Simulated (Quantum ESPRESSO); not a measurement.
The system is LiRh.

```
Rh Li
1.0
     2.65230    0.00000    0.00000
    -1.32615    2.29696    0.00000
     0.00000    0.00000    4.32660
Rh Li
1 1
Direct
  0.66667 0.33333 0.00000
  0.00000 0.00000 0.50000
```

The cell comes from a database or a generator and needn't be the stable form of this composition.

* Program: Quantum ESPRESSO 7.5
* Task: relaxation of cell and atoms
* Functional: AM05
* Dispersion: D4
* Potentials or basis: PseudoDojo 0.4.1 SR PBE standard
* Cutoff: 1197 eV
* Density cutoff: 4789 eV
* k mesh: 11 × 11 × 6
* Occupations: fermi-dirac, width 0.05 eV
* Spin: no spin polarisation

At the start: pressure -4.8 GPa; volume 13.18 Å³/atom.

Q: How do energy, volume and symmetry change on relaxing?

A: Over 12 steps the energy falls by 7.8 meV/atom and the volume is 12.71 Å³/atom (-3.6 %); space group P-6m2 (No. 187, to 0.05 Å).

The path:
```
step  energy change (eV)  largest force (eV/Å)  pressure (GPa)  volume (Å³)
   1              0.0000                0.0000           -4.81        26.36
   2             -0.0048                0.0000           -4.08        26.20
   3             -0.0113                0.0000           -2.66        25.92
   4             -0.0152                0.0000           -0.70        25.55
   5             -0.0138                0.0000            1.50        25.17
   6             -0.0139                0.0000            1.43        25.18
   7             -0.0142                0.0000            1.28        25.20
   8             -0.0146                0.0000            1.08        25.23
   9             -0.0149                0.0000            0.82        25.27
  10             -0.0153                0.0000            0.53        25.32
  11             -0.0155                0.0000            0.21        25.37
  12             -0.0155                0.0000           -0.11        25.42
```

Final structure:
```cif
data_structure
_symmetry_space_group_name_H-M 'P 1'
_symmetry_Int_Tables_number 1
_cell_length_a 2.6157
_cell_length_b 2.6157
_cell_length_c 4.2899
_cell_angle_alpha 90.000
_cell_angle_beta 90.000
_cell_angle_gamma 120.000
_cell_volume 25.42
loop_
_atom_site_label
_atom_site_type_symbol
_atom_site_fract_x
_atom_site_fract_y
_atom_site_fract_z
_atom_site_occupancy
Rh1 Rh 0.66667 0.33333 0.00000 1
Li1 Li 0.00000 0.00000 0.50000 1
```

Caveat: the potentials were made for another functional, which shifts forces and pressure; pairwise dispersion overbinds metals, which lowers pressure and volume.

The AM05+D4 cell relaxation behind this (2 atoms in its input) needed 5.9 min (wall time) on one thread of Arm Neoverse V1. The host was shared with other jobs, which can slow a run.
